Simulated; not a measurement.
# K: energies, forces and stress near the listed structure

A set of self-consistent runs on K under random distortions, swapped elements, distortions that keep the symmetry, other functionals, to map its energy surface near the listed cell.

Program: an electronic-structure code. Level of theory: DFT PBEsol, scalar-relativistic, plane waves, PAW. These are calculated values, not measurements.

## 1. The starting structure

The structure is cubic, space group Pm-3m (No. 221). Conventional cell: a = 4.310 Å, b = 4.310 Å, c = 4.310 Å, α = 90.00°, β = 90.00°, γ = 90.00°. K (site symmetry m-3m) has 6 K at 4.31 Å as nearest neighbours.

Coordinates:

```cif
data_structure
_symmetry_space_group_name_H-M 'Pm-3m'
_symmetry_Int_Tables_number 221
_cell_length_a 4.3104
_cell_length_b 4.3104
_cell_length_c 4.3104
_cell_angle_alpha 90.000
_cell_angle_beta 90.000
_cell_angle_gamma 90.000
_cell_volume 80.09
loop_
_atom_site_label
_atom_site_type_symbol
_atom_site_symmetry_multiplicity
_atom_site_Wyckoff_symbol
_atom_site_fract_x
_atom_site_fract_y
_atom_site_fract_z
_atom_site_occupancy
K1 K 1 a 0.00000 0.00000 0.00000 1
```

The structure comes from the Materials Project (structure only).

## 2. A random distortion, cell strained

The change: strain xx, yy, zz, yz, xz, xy = -1.2, -2.7, -2.7, +0.1, +0.0, -0.1 %.

Contents of input.yaml:

```yaml
crystal:
  lattice:
    - [4.2589297381, -0.0039656043, -0.0012069231]
    - [-0.0039656043, 4.1941438326, 0.0035345604]
    - [-0.0012069231, 0.0035345604, 4.1944455633]
  atoms:
    - { symbol: K, position: [0.0, 0.0, 0.0] }
basis:
  ecutwfc: 420
kpoints:
  mp_grid: { grid: [10, 10, 10] }
hamiltonian:
  xc: pbesol
scf:
  occupations: { method: gaussian, width: 0.1 }
output:
  forces: true
  stress: true
  eigenvalues: true
```

The run is started by

```sh
$ dft run input.yaml --threads 1 --pin off --max-ram 1331MiB --backend cpu --events-out ev --progress --plain --runs-dir out
```

Log (excerpt; [...] marks lines left out):

```text
Warning: RAYON_NUM_THREADS=1 ignored (pool sized by the plan → 1); use --threads N
[...]
Pseudopotentials: kind: paw
Pseudopotential: K, paw, valence charge 9, recommended cutoff 420 eV (normal), K.paw
Functional definition: PBEsol
[...]
Crystal: 1 atoms, lattice volume = 74.923 Å³
Basis set: ecut = 420 eV, 1429 PW (Γ), exchange–correlation on 60×60×60 points (8 copies of the dense FFT grid, shifted against one another)
Bands: 9, of which v1, the nominal top of the filled ones, is band 5 counted from 1 (4 counted from 0)
Symmetry: 2 space group operations
Space group: P-1 (ITA 2), of the structure as read, at distance tolerance 4.2e-5 Å
k-points: 504 of 1000
[...]
SCF iter   1: F=—  HF=-1515.922385 eV  |F-HF|=—  |Δ(HF+E_count)|=         —  Δρ=9.94e-4  dr2=2.67e-4  ethr=1.77e-3  ⟨swp⟩=5.3  Hψ=33165  notcnv=0
[...]
SCF iter   6: F=-1515.922151 eV  HF=-1515.922151 eV  |F-HF|=4.09e-10  |Δ(HF+E_count)|=   5.26e-9  Δρ=9.53e-7  dr2=5.05e-10  ethr=1.48e-10  ⟨swp⟩=2.9  Hψ=16028  notcnv=0
[...]
SCF converged after 6 iterations
Free energy (F): -1515.922151 eV
[...]
E sigma→0 (E₀):  -1515.920037 eV
Entropy (-TS):   -0.004229 eV (-4.229 meV/atom)
Fermi energy:    1.707093 eV
[...]
--- Forces (eV/Å), atoms counted from 1 ---
  atom   1  K      0.00000000     0.00000000     0.00000000
[...]
--- Stress (GPa, compression-positive) ---
       -0.046750      -0.003266      -0.000989
       -0.003266       0.085054       0.002555
       -0.000989       0.002555       0.084351
  P = ⅓ Tr σ = 0.0409 GPa (0.409 kbar)
--- Band table (eV; the first three rows and the last of 504) ---
  k-point 0: bands = ["-30.5121", "-14.0120", "-14.0079", "-14.0079", "-0.4741", "4.5383", "4.5790", "7.8862", "7.8875"]
[...]
```

Wall time 18 s (1 thread of an Arm CPU, shared host); peak memory 0.57 GiB.

## 3. Another functional, on a distorted cell: LDA

What differs from the listed cell: strain xx, yy, zz, yz, xz, xy = +1.0, +1.0, +1.0, +0.0, +0.0, +0.0 %.

Contents of input.yaml:

```yaml
crystal:
  lattice:
    - [4.3525955882, 0.0, 0.0]
    - [0.0, 4.3525955882, 0.0]
    - [0.0, 0.0, 4.3525955882]
  atoms:
    - { symbol: K, position: [0.0, 0.0, 0.0] }
basis:
  ecutwfc: 420
kpoints:
  mp_grid: { grid: [10, 10, 10] }
hamiltonian:
  xc: lda
scf:
  occupations: { method: gaussian, width: 0.1 }
output:
  forces: true
  stress: true
  eigenvalues: true
```

The run is started by

```sh
$ dft run input.yaml --threads 1 --pin off --max-ram 1331MiB --backend cpu --events-out ev --progress --plain --runs-dir out
```

Log (excerpt; [...] marks lines left out):

```text
Warning: RAYON_NUM_THREADS=1 ignored (pool sized by the plan → 1); use --threads N
[...]
[... 2 set-up lines as earlier in the session ...]
Functional definition: SPW92
[...]
Crystal: 1 atoms, lattice volume = 82.460 Å³
Basis set: ecut = 420 eV, 1575 PW (Γ)
Bands: 9, of which v1, the nominal top of the filled ones, is band 5 counted from 1 (4 counted from 0)
Symmetry: 48 space group operations
Space group: Pm-3m (ITA 221), of the structure as read, at distance tolerance 4.4e-5 Å
k-points: 56 of 1000
[...]
SCF iter   1: F=—  HF=-1496.123289 eV  |F-HF|=—  |Δ(HF+E_count)|=         —  Δρ=2.89e-3  dr2=2.50e-3  ethr=1.77e-3  ⟨swp⟩=5.2  Hψ=3673  notcnv=0
[...]
SCF iter   6: F=-1496.122721 eV  HF=-1496.122721 eV  |F-HF|=4.39e-9  |Δ(HF+E_count)|=   2.20e-7  Δρ=2.76e-6  dr2=4.81e-9  ethr=1.11e-9  ⟨swp⟩=5.8  Hψ=2503  notcnv=0
[...]
SCF converged after 6 iterations
Free energy (F): -1496.122721 eV
[...]
E sigma→0 (E₀):  -1496.120641 eV
Entropy (-TS):   -0.004162 eV (-4.162 meV/atom)
Fermi energy:    1.182899 eV
[...]
--- Forces (eV/Å), atoms counted from 1 ---
  atom   1  K      0.00000000     0.00000000     0.00000000
[...]
--- Stress (GPa, compression-positive) ---
       -0.445994       0.000000       0.000000
        0.000000      -0.445994       0.000000
        0.000000       0.000000      -0.445994
  P = ⅓ Tr σ = -0.4460 GPa (-4.460 kbar)
--- Band table (eV; the first three rows and the last of 56) ---
  k-point 0: bands = ["-30.9096", "-14.5449", "-14.5449", "-14.5449", "-0.8558", "3.9478", "3.9478", "7.0452", "7.0452"]
[...]
```

Run time: 2.3 s. Hardware: 1 thread of an Arm CPU, shared host; peak memory 0.3 GiB.

## 4. Random moves and strain, cell strained

What differs from the listed cell: strain xx, yy, zz, yz, xz, xy = +5.8, +4.2, +4.5, -0.6, -0.7, -0.2 %.

Contents of input.yaml:

```yaml
crystal:
  lattice:
    - [4.5622122606, -0.0081036262, -0.0288368402]
    - [-0.0081036262, 4.4912193222, -0.0247419227]
    - [-0.0288368402, -0.0247419227, 4.5038920143]
  atoms:
    - { symbol: K, position: [0.0, 0.0, 0.0] }
basis:
  ecutwfc: 420
kpoints:
  mp_grid: { grid: [8, 8, 8] }
hamiltonian:
  xc: pbesol
scf:
  occupations: { method: gaussian, width: 0.1 }
output:
  forces: true
  stress: true
  eigenvalues: true
  populations: true
```

The run is started by

```sh
$ dft run input.yaml --threads 1 --pin off --max-ram 1331MiB --backend cpu --events-out ev --progress --plain --runs-dir out
```

Log (excerpt; [...] marks lines left out):

```text
Warning: RAYON_NUM_THREADS=1 ignored (pool sized by the plan → 1); use --threads N
[...]
[... 3 set-up lines as earlier in the session ...]
[...]
Crystal: 1 atoms, lattice volume = 92.277 Å³
Basis set: ecut = 420 eV, 1817 PW (Γ), exchange–correlation on 64×64×64 points (8 copies of the dense FFT grid, shifted against one another)
Bands: 9, of which v1, the nominal top of the filled ones, is band 5 counted from 1 (4 counted from 0)
[... 1 set-up line as earlier in the session ...]
Space group: P-1 (ITA 2), of the structure as read, at distance tolerance 4.5e-5 Å
k-points: 260 of 512
[...]
SCF iter   1: F=—  HF=-1515.902133 eV  |F-HF|=—  |Δ(HF+E_count)|=         —  Δρ=1.06e-3  dr2=6.43e-4  ethr=1.77e-3  ⟨swp⟩=5.3  Hψ=17205  notcnv=0
[...]
SCF iter   6: F=-1515.902015 eV  HF=-1515.902015 eV  |F-HF|=3.00e-10  |Δ(HF+E_count)|=   4.35e-9  Δρ=7.16e-7  dr2=4.10e-10  ethr=1.17e-10  ⟨swp⟩=3.1  Hψ=8299  notcnv=0
[...]
SCF converged after 6 iterations
Free energy (F): -1515.902015 eV
[...]
E sigma→0 (E₀):  -1515.901161 eV
Entropy (-TS):   -0.001709 eV (-1.709 meV/atom)
Fermi energy:    0.927717 eV
[...]
--- Forces (eV/Å), atoms counted from 1 ---
  atom   1  K      0.00000000     0.00000000     0.00000000
[...]
--- Stress (GPa, compression-positive) ---
       -0.454530       0.000120       0.000027
        0.000120      -0.371389      -0.000463
        0.000027      -0.000463      -0.388977
  P = ⅓ Tr σ = -0.4050 GPa (-4.050 kbar)
--- Band table (eV; the first three rows and the last of 260) ---
  k-point 0: bands = ["-31.3570", "-14.8727", "-14.8705", "-14.8700", "-0.9405", "3.7556", "3.7920", "6.5088", "6.7007"]
[...]
--- Löwdin populations: 1 site ---
  site symbol       q [e]
     0      K      8.9483
  spilling = 0.005747 (of n_electrons = 9.000000)
```

Wall time 14 s (1 thread of an Arm CPU, shared host); peak memory 0.46 GiB.

Per atom:

```tsv
atom	Löwdin electrons
K1	8.95
```

## 5. One element swapped, cell strained: K → Li, first probe

The change: Li takes all sites of K, and lengths are scaled by 0.778 as a first guess of the size; strain xx, yy, zz, yz, xz, xy = +4.9, +4.9, +4.9, +0.0, +0.0, +0.0 %.

Contents of input.yaml:

```yaml
crystal:
  lattice:
    - [3.5185765078, 0.0, 0.0]
    - [0.0, 3.5185765078, 0.0]
    - [0.0, 0.0, 3.5185765078]
  atoms:
    - { symbol: Li, position: [0.0, 0.0, 0.0] }
basis:
  ecutwfc: 420
kpoints:
  mp_grid: { grid: [6, 6, 6] }
hamiltonian:
  xc: pbesol
scf:
  occupations: { method: gaussian, width: 0.1 }
output:
  forces: true
  stress: true
  eigenvalues: true
```

The run is started by

```sh
$ dft run input.yaml --threads 1 --pin off --max-ram 1331MiB --backend cpu --events-out ev --progress --plain --runs-dir out
```

Log (excerpt; [...] marks lines left out):

```text
Warning: RAYON_NUM_THREADS=1 ignored (pool sized by the plan → 1); use --threads N
[...]
[... 1 set-up line as earlier in the session ...]
Pseudopotential: Li, paw, valence charge 3, recommended cutoff 420 eV (normal), Li.paw
[... 1 set-up line as earlier in the session ...]
[...]
Crystal: 1 atoms, lattice volume = 43.561 Å³
Basis set: ecut = 420 eV, 847 PW (Γ), exchange–correlation on 48×48×48 points (8 copies of the dense FFT grid, shifted against one another)
Bands: 6, of which v1, the nominal top of the filled ones, is band 2 counted from 1 (1 counted from 0)
[... 1 set-up line as earlier in the session ...]
Space group: Pm-3m (ITA 221), of the structure as read, at distance tolerance 3.5e-5 Å
k-points: 20 of 216
[...]
SCF iter   1: F=—  HF=-202.545584 eV  |F-HF|=—  |Δ(HF+E_count)|=         —  Δρ=1.91e-3  dr2=1.99e-3  ethr=1.77e-3  ⟨swp⟩=4.3  Hψ=921  notcnv=0
[...]
SCF iter   6: F=-202.544487 eV  HF=-202.544487 eV  |F-HF|=0.00e0  |Δ(HF+E_count)|=  2.20e-11  Δρ=7.02e-9  dr2=1.85e-14  ethr=1.00e-12  ⟨swp⟩=1.9  Hψ=389  notcnv=0
[...]
SCF converged after 6 iterations
Free energy (F): -202.544487 eV
[...]
E sigma→0 (E₀):  -202.540343 eV
Entropy (-TS):   -0.008288 eV (-8.288 meV/atom)
Fermi energy:    -0.673915 eV
[...]
--- Forces (eV/Å), atoms counted from 1 ---
  atom   1  Li     0.00000000     0.00000000     0.00000000
[...]
--- Stress (GPa, compression-positive) ---
       -2.574035      -0.000000       0.000000
       -0.000000      -2.574035       0.000000
        0.000000       0.000000      -2.574035
  P = ⅓ Tr σ = -2.5740 GPa (-25.740 kbar)
--- Band table (eV; the first three rows and the last of 20) ---
  k-point 0: bands = ["-48.1842", "-3.2649", "6.3484", "6.3484", "6.3484", "8.1310"]
[...]
```

It took 0.49 s on 1 thread of an Arm CPU, shared host; peak memory 0.24 GiB.

## 6. One element swapped, cell strained: K → Li

Edit input.yaml of step 5 so:

```diff
@@ -10,3 +10,3 @@
 kpoints:
-  mp_grid: { grid: [6, 6, 6] }
+  mp_grid: { grid: [12, 12, 12] }
 hamiltonian:
```

The run is started by

```sh
$ dft run input.yaml --threads 1 --pin off --max-ram 1331MiB --backend cpu --events-out ev --progress --plain --runs-dir out
```

Log (excerpt; [...] marks lines left out):

```text
Warning: RAYON_NUM_THREADS=1 ignored (pool sized by the plan → 1); use --threads N
[...]
[... 3 set-up lines as earlier in the session ...]
[...]
Crystal: 1 atoms, lattice volume = 43.561 Å³
Basis set: ecut = 420 eV, 847 PW (Γ), exchange–correlation on 48×48×48 points (8 copies of the dense FFT grid, shifted against one another)
Bands: 6, of which v1, the nominal top of the filled ones, is band 2 counted from 1 (1 counted from 0)
[... 2 set-up lines as earlier in the session ...]
k-points: 84 of 1728
[...]
SCF iter   1: F=—  HF=-202.556892 eV  |F-HF|=—  |Δ(HF+E_count)|=         —  Δρ=1.92e-3  dr2=2.07e-3  ethr=1.77e-3  ⟨swp⟩=4.2  Hψ=3889  notcnv=0
[...]
SCF iter   6: F=-202.555786 eV  HF=-202.555786 eV  |F-HF|=5.68e-14  |Δ(HF+E_count)|=  2.42e-11  Δρ=5.92e-9  dr2=8.51e-15  ethr=1.00e-12  ⟨swp⟩=2.1  Hψ=1643  notcnv=0
[...]
SCF converged after 6 iterations
Free energy (F): -202.555786 eV
[...]
E sigma→0 (E₀):  -202.553693 eV
Entropy (-TS):   -0.004187 eV (-4.187 meV/atom)
Fermi energy:    -0.773887 eV
[...]
--- Forces (eV/Å), atoms counted from 1 ---
  atom   1  Li     0.00000000     0.00000000    -0.00000000
[...]
--- Stress (GPa, compression-positive) ---
       -2.608424       0.000000       0.000000
       -0.000000      -2.608424       0.000000
        0.000000       0.000000      -2.608424
  P = ⅓ Tr σ = -2.6084 GPa (-26.084 kbar)
--- Band table (eV; the first three rows and the last of 84) ---
  k-point 0: bands = ["-48.1864", "-3.2651", "6.3480", "6.3480", "6.3480", "8.1310"]
[...]
```

Run time: 1.3 s. Hardware: 1 thread of an Arm CPU, shared host; peak memory 0.27 GiB.

[end of part 1 of 2]
